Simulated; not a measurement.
# H₃NSZn: single points with varied inputs, part 2 of 2

Gaussian basis; the settings change from run to run. The steps go on from the part before.

## (7) SVWN5/def2-TZVPD

Set apart from the defaults: high accuracy.

in.yaml reads:

```yaml
crystal:
  periodic: [false, false, false]
  atoms:
    - {symbol: N, position_ang: [-1.099136, 0.308916, -1.008624]}
    - {symbol: Zn, position_ang: [0.039506, 0.136619, 0.393280]}
    - {symbol: S, position_ang: [1.273818, 0.052056, 2.159577]}
    - {symbol: H, position_ang: [-0.762793, 0.782923, -1.834330]}
    - {symbol: H, position_ang: [-1.618945, -0.507257, -1.297317]}
    - {symbol: H, position_ang: [2.167549, -0.773256, 1.587425]}
basis:
  gaussian: {orbitals: def2-TZVPD}
hamiltonian: {xc: {name: SVWN5}}
accuracy: high
output: {forces: true}
```

Started as:

```sh
$ dft run in.yaml --threads 4 --pin off --events-out ev --progress --plain --max-ram 10444MiB
```

The log of the run:

```text
Functional definition: SVWN5
  name "SVWN5"
  cite "Dirac, Proc. Camb. Phil. Soc. 26, 376 (1930) doi:10.1017/S0305004100016108"
  cite "Slater, Phys. Rev. 81, 385 (1951) doi:10.1103/PhysRev.81.385"
  cite "Vosko, Wilk & Nusair, Can. J. Phys. 58, 1200 (1980) doi:10.1139/p80-159"
  exchange = slater_x
  correlation = vwn5_c
2638 factors; integrals over basis functions are off by at most 5.9e-9 eV
mean field evaluation 1: about -60652.4104 eV, gradient 1.0e2 eV
mean field evaluation 2: about -60562.8194 eV, gradient 2.3e2 eV
mean field evaluation 4: about -60666.8382 eV, gradient 2.6e1 eV
mean field evaluation 8: about -60668.4016 eV, gradient 8.7e-1 eV
mean field evaluation 16: about -60668.4032 eV, gradient 6.6e-5 eV
mean field -60668.40321623 eV, -2229.5226956759 hartree, gradient 4.8e-8 eV, S^2 0.000000; 0 other end points of the search recorded, 0 dependent functions left out
the calculation of the forces begins
reference -60668.40322247 eV, -2229.5226959051 hartree; 28, 28 occupied and 133, 133 virtual orbitals, 2638 factors
Total energy: -60668.40322247 eV, -2229.5226959051 hartree
Atom 0 at    -1.099136     0.308916    -1.008624 Å, force     0.400198     0.106229     0.898787 eV/Å
Atom 1 at     0.039506     0.136619     0.393280 Å, force    -0.031940    -0.004372    -0.061796 eV/Å
Atom 2 at     1.273818     0.052056     2.159577 Å, force    -0.518236     0.240474    -0.246120 eV/Å
Atom 3 at    -0.762793     0.782923    -1.834330 Å, force     0.206278     0.269657    -0.354412 eV/Å
Atom 4 at    -1.618945    -0.507257    -1.297317 Å, force    -0.248282    -0.415713    -0.068436 eV/Å
Atom 5 at     2.167549    -0.773256     1.587425 Å, force     0.191983    -0.196275    -0.168024 eV/Å
Dipole moment:     0.027182    -0.170675    -0.368257 e Å
```

Wall time 3.6 s (4 threads of Arm Neoverse V2, shared host); peak memory 0.54 GiB.

Largest force 0.990 eV/Å, dipole 1.95 D.

## (8) SPW92/def2-TZVP

Changes to in.yaml since step 7:

```diff
@@ -10,5 +10,3 @@
 basis:
-  gaussian: {orbitals: def2-TZVPD}
-hamiltonian: {xc: {name: SVWN5}}
-accuracy: high
-output: {forces: true}
+  gaussian: {orbitals: def2-TZVP}
+hamiltonian: {xc: {name: SPW92}}
```

Same command.

The log of the run:

```text
Functional definition: SPW92
  name "SPW92"
  cite "Dirac, Proc. Camb. Phil. Soc. 26, 376 (1930) doi:10.1017/S0305004100016108"
  cite "Slater, Phys. Rev. 81, 385 (1951) doi:10.1103/PhysRev.81.385"
  cite "Perdew & Wang, Phys. Rev. B 45, 13244 (1992) doi:10.1103/PhysRevB.45.13244"
  exchange = slater_x
  correlation = pw_c
1008 factors; their error is unknown
mean field evaluation 1: about -60651.8542 eV, gradient 1.0e2 eV
mean field evaluation 2: about -60562.0476 eV, gradient 2.3e2 eV
mean field evaluation 4: about -60666.1610 eV, gradient 2.7e1 eV
mean field evaluation 8: about -60667.7796 eV, gradient 2.3e-1 eV
mean field evaluation 16: about -60667.7636 eV, gradient 1.5e-4 eV
mean field -60667.76356745 eV, -2229.4991890167 hartree, gradient 7.7e-5 eV, S^2 0.000000; 0 other end points of the search recorded, 0 dependent functions left out
reference -60667.76360588 eV, -2229.4991904290 hartree; 28, 28 occupied and 106, 106 virtual orbitals, 1008 factors
Total energy: -60667.76360588 eV, -2229.4991904290 hartree
```

Run time: 0.5 s. Hardware: 4 threads of Arm Neoverse V2, shared host.

## (9) r2SCANh/def2-TZVPP

This run has atoms shaken by 0.03 Å, D3(BJ) with three-body dispersion.

in.yaml reads:

```yaml
crystal:
  periodic: [false, false, false]
  atoms:
    - {symbol: N, position_ang: [-1.090608, 0.349306, -0.991373]}
    - {symbol: Zn, position_ang: [0.008517, 0.145501, 0.438372]}
    - {symbol: S, position_ang: [1.268651, 0.048990, 2.150522]}
    - {symbol: H, position_ang: [-0.783459, 0.787355, -1.817636]}
    - {symbol: H, position_ang: [-1.621167, -0.473079, -1.267711]}
    - {symbol: H, position_ang: [2.163803, -0.764358, 1.562323]}
basis:
  gaussian: {orbitals: def2-TZVPP}
hamiltonian: {xc: {name: r2SCANh}, dispersion: d3bjatm}
output: {forces: true}
```

The command is unchanged.

The log of the run:

```text
Functional definition: r2SCANh
  name "r2SCANh"
  cite "Bursch, Neugebauer, Ehlert & Grimme, J. Chem. Phys. 156, 134105 (2022) doi:10.1063/5.0086040"
  cite "Furness, Kaplan, Ning, Perdew & Sun, J. Phys. Chem. Lett. 11, 8208 (2020) doi:10.1021/acs.jpclett.0c02405"
  cite "Furness, Kaplan, Ning, Perdew & Sun, J. Phys. Chem. Lett. 11, 9248 (2020) doi:10.1021/acs.jpclett.0c03077"
  parent r2scan
  parameter a = 0.1
  parameter k0 = 0.174
  parameter k1 = 0.065
  parameter a1 = 4.9479
  exchange = (1 - a)*r2scan_x(k0 = k0, k1 = k1, a1 = a1) + a*exact_x
  correlation = r2scan_c
1137 factors; their error is unknown
mean field evaluation 1: about -60783.5577 eV, gradient 7.9e1 eV
mean field evaluation 2: about -60738.9672 eV, gradient 1.6e2 eV
mean field evaluation 4: about -60793.5966 eV, gradient 1.1e1 eV
mean field evaluation 8: about -60793.8597 eV, gradient 7.7e-2 eV
mean field evaluation 16: about -60793.8839 eV, gradient 8.9e-5 eV
mean field -60793.88391606 eV, -2234.1340263408 hartree, gradient 2.5e-5 eV, S^2 0.000000; 0 other end points of the search recorded, 0 dependent functions left out
the calculation of the forces begins
reference -60793.88392773 eV, -2234.1340267695 hartree; 28, 28 occupied and 151, 151 virtual orbitals, 1137 factors
Total energy: -60793.91383763 eV, -2234.1351259379 hartree
Atom 0 at    -1.090608     0.349306    -0.991373 Å, force    -0.588064    -0.986287     0.959952 eV/Å
Atom 1 at     0.008517     0.145501     0.438372 Å, force    -0.110704     0.109844    -0.471875 eV/Å
Atom 2 at     1.268651     0.048990     2.150522 Å, force     0.161588    -0.058065     0.233069 eV/Å
Atom 3 at    -0.783459     0.787355    -1.817636 Å, force     0.481015     0.589064    -0.864995 eV/Å
Atom 4 at    -1.621167    -0.473079    -1.267711 Å, force     0.133368     0.297981     0.136254 eV/Å
Atom 5 at     2.163803    -0.764358     1.562323 Å, force    -0.077203     0.047463     0.007594 eV/Å
Dipole moment:     0.017058    -0.195407    -0.361360 e Å
```

It took 3.2 s on 4 threads of Arm Neoverse V2, shared host; peak memory 0.43 GiB.

Largest force 1.497 eV/Å, dipole 1.97 D.

## (10) SPW92/x2c-TZVPPall

in.yaml reads:

```yaml
crystal:
  periodic: [false, false, false]
  atoms:
    - {symbol: N, position_ang: [-1.099136, 0.308916, -1.008624]}
    - {symbol: Zn, position_ang: [0.039506, 0.136619, 0.393280]}
    - {symbol: S, position_ang: [1.273818, 0.052056, 2.159577]}
    - {symbol: H, position_ang: [-0.762793, 0.782923, -1.834330]}
    - {symbol: H, position_ang: [-1.618945, -0.507257, -1.297317]}
    - {symbol: H, position_ang: [2.167549, -0.773256, 1.587425]}
basis:
  gaussian: {orbitals: x2c-TZVPPall}
hamiltonian: {xc: {name: SPW92}}
output: {forces: true}
```

Same command.

The log of the run:

```text
Functional definition: SPW92
  name "SPW92"
  cite "Dirac, Proc. Camb. Phil. Soc. 26, 376 (1930) doi:10.1017/S0305004100016108"
  cite "Slater, Phys. Rev. 81, 385 (1951) doi:10.1103/PhysRev.81.385"
  cite "Perdew & Wang, Phys. Rev. B 45, 13244 (1992) doi:10.1103/PhysRevB.45.13244"
  exchange = slater_x
  correlation = pw_c
1113 factors; their error is unknown
mean field evaluation 1: about -61128.1577 eV, gradient 1.1e2 eV
mean field evaluation 2: about -61032.9725 eV, gradient 2.4e2 eV
mean field evaluation 4: about -61143.1311 eV, gradient 2.4e1 eV
mean field evaluation 8: about -61144.4024 eV, gradient 2.3e-1 eV
mean field evaluation 16: about -61144.3886 eV, gradient 2.7e-3 eV
mean field -61144.38855780 eV, -2247.0148343439 hartree, gradient 6.1e-5 eV, S^2 0.000000; 0 other end points of the search recorded, 0 dependent functions left out
the calculation of the forces begins
reference -61144.38859212 eV, -2247.0148356053 hartree; 28, 28 occupied and 151, 151 virtual orbitals, 1113 factors
Total energy: -61144.38859212 eV, -2247.0148356053 hartree
Relativity: scalar
Atom 0 at    -1.099136     0.308916    -1.008624 Å, force     0.494007     0.110745     1.059307 eV/Å
Atom 1 at     0.039506     0.136619     0.393280 Å, force    -0.053461    -0.007498    -0.103608 eV/Å
Atom 2 at     1.273818     0.052056     2.159577 Å, force    -0.647393     0.241704    -0.449397 eV/Å
Atom 3 at    -0.762793     0.782923    -1.834330 Å, force     0.229358     0.240656    -0.305038 eV/Å
Atom 4 at    -1.618945    -0.507257    -1.297317 Å, force    -0.197070    -0.402270    -0.036733 eV/Å
Atom 5 at     2.167549    -0.773256     1.587425 Å, force     0.174559    -0.183337    -0.164530 eV/Å
Dipole moment:     0.037792    -0.186008    -0.388313 e Å
```

It took 0.95 s on 4 threads of Arm Neoverse V2, shared host.

Largest force 1.174 eV/Å, dipole 2.08 D.

## (11) All runs side by side

```csv
level,charge,multiplicity,geometry,functions,energy (eV),time
r2SCANh/cc-pVTZ-DK,0,1,shaken,174,-61273.763,2.8 s
B3LYP/def2-TZVPD,0,1,scaled,161,-60797.207,2.1 s
revPBE/def2-TZVP,0,1,relaxed,134,-60790.679,0.9 s
B97M-V/def2-TZVPD,0,1,"relaxed, point charge",161,-61169.494,24 s
wPBEh/def2-mTZVP,1,2,shaken,83,-60773.746,3.3 s
SVWN5/def2-TZVPD,0,1,relaxed,161,-60668.403,3.6 s
SPW92/def2-TZVP,0,1,relaxed,134,-60667.764,0.5 s
r2SCANh/def2-TZVPP,0,1,shaken,179,-60793.914,3.2 s
SPW92/x2c-TZVPPall,0,1,relaxed,179,-61144.389,0.95 s
```

## (12) What came out

What follows sums up all 2 parts.

```
                                         quantity                    value
                                             runs                        9
                                         quickest   SPW92/def2-TZVP, 0.5 s
                                          slowest  B97M-V/def2-TZVPD, 24 s
spread of total energies, same state and geometry                 476.6 eV
                  dipole, same state and geometry           1.95 to 2.08 D
```

In words: B97M-V/def2-TZVPD took 47 times as long as SPW92/def2-TZVP. The jobs differ in tasks and options as well as level. The totals spread over 477 eV; they can't be compared across methods or bases. Some of these runs are scalar-relativistic and others not, which shifts the totals of all-electron atoms past neon by eV; core potentials, where a basis has them, take the core out of the total altogether. At the PBE0-D4/def2-TZVP geometry and in the same state, runs without warnings or point charges leave forces up to 1.17 eV/Å (SPW92/x2c-TZVPPall), against 3.6 eV/Å where the atoms were moved. At that geometry and state the dipole changes by 6 % between the lowest and highest value.
